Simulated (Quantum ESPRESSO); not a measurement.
Runs of Quantum ESPRESSO 7.5 on Si. Symmetry: P6_3/mmc, No. 194, hexagonal system. Conventional cell: a = 3.831 Å, b = 3.831 Å, c = 6.333 Å, α = 90.00°, β = 90.00°, γ = 120.00°. Si (site symmetry 3m) is surrounded by 4 Si at 2.35 to 2.37 Å. This isn't the form of Si at room conditions, which is diamond.

```csv
cell,smearing,gap on the mesh (eV)
volume scaled by 0.88,fermi-dirac 0.05 eV,(b)
as given,fixed,(a)
volume scaled by 1.08,fixed,0.63
volume scaled by 0.92,fermi-dirac 0.05 eV,0.38
volume scaled by 1.04,fixed,0.61
volume scaled by 0.96,fixed,0.54
```

Alike in all rows: task single point; level PBEsol; potentials or basis PseudoDojo 0.4.1 SR PBEsol standard; no spin polarisation; k mesh 3 × 3 × 4; cutoff (eV) 490; the mesh is coarse, so values aren't converged.

Problem. Fill in the values left out.

Solution. (a) 0.58; (b) 0.19.

Caveats: all runs use coarse meshes; an odd mesh through Γ misses points on the zone boundary, where band edges often lie.

Cost: 6 timed runs behind this (PBEsol single point; inputs of 4 atoms) took 41 to 66 s of wall time each (median 61 s), on one thread of Arm Neoverse V1 or Intel Xeon Platinum 8488C (Sapphire Rapids). The hosts were shared with other jobs, which can slow a run.
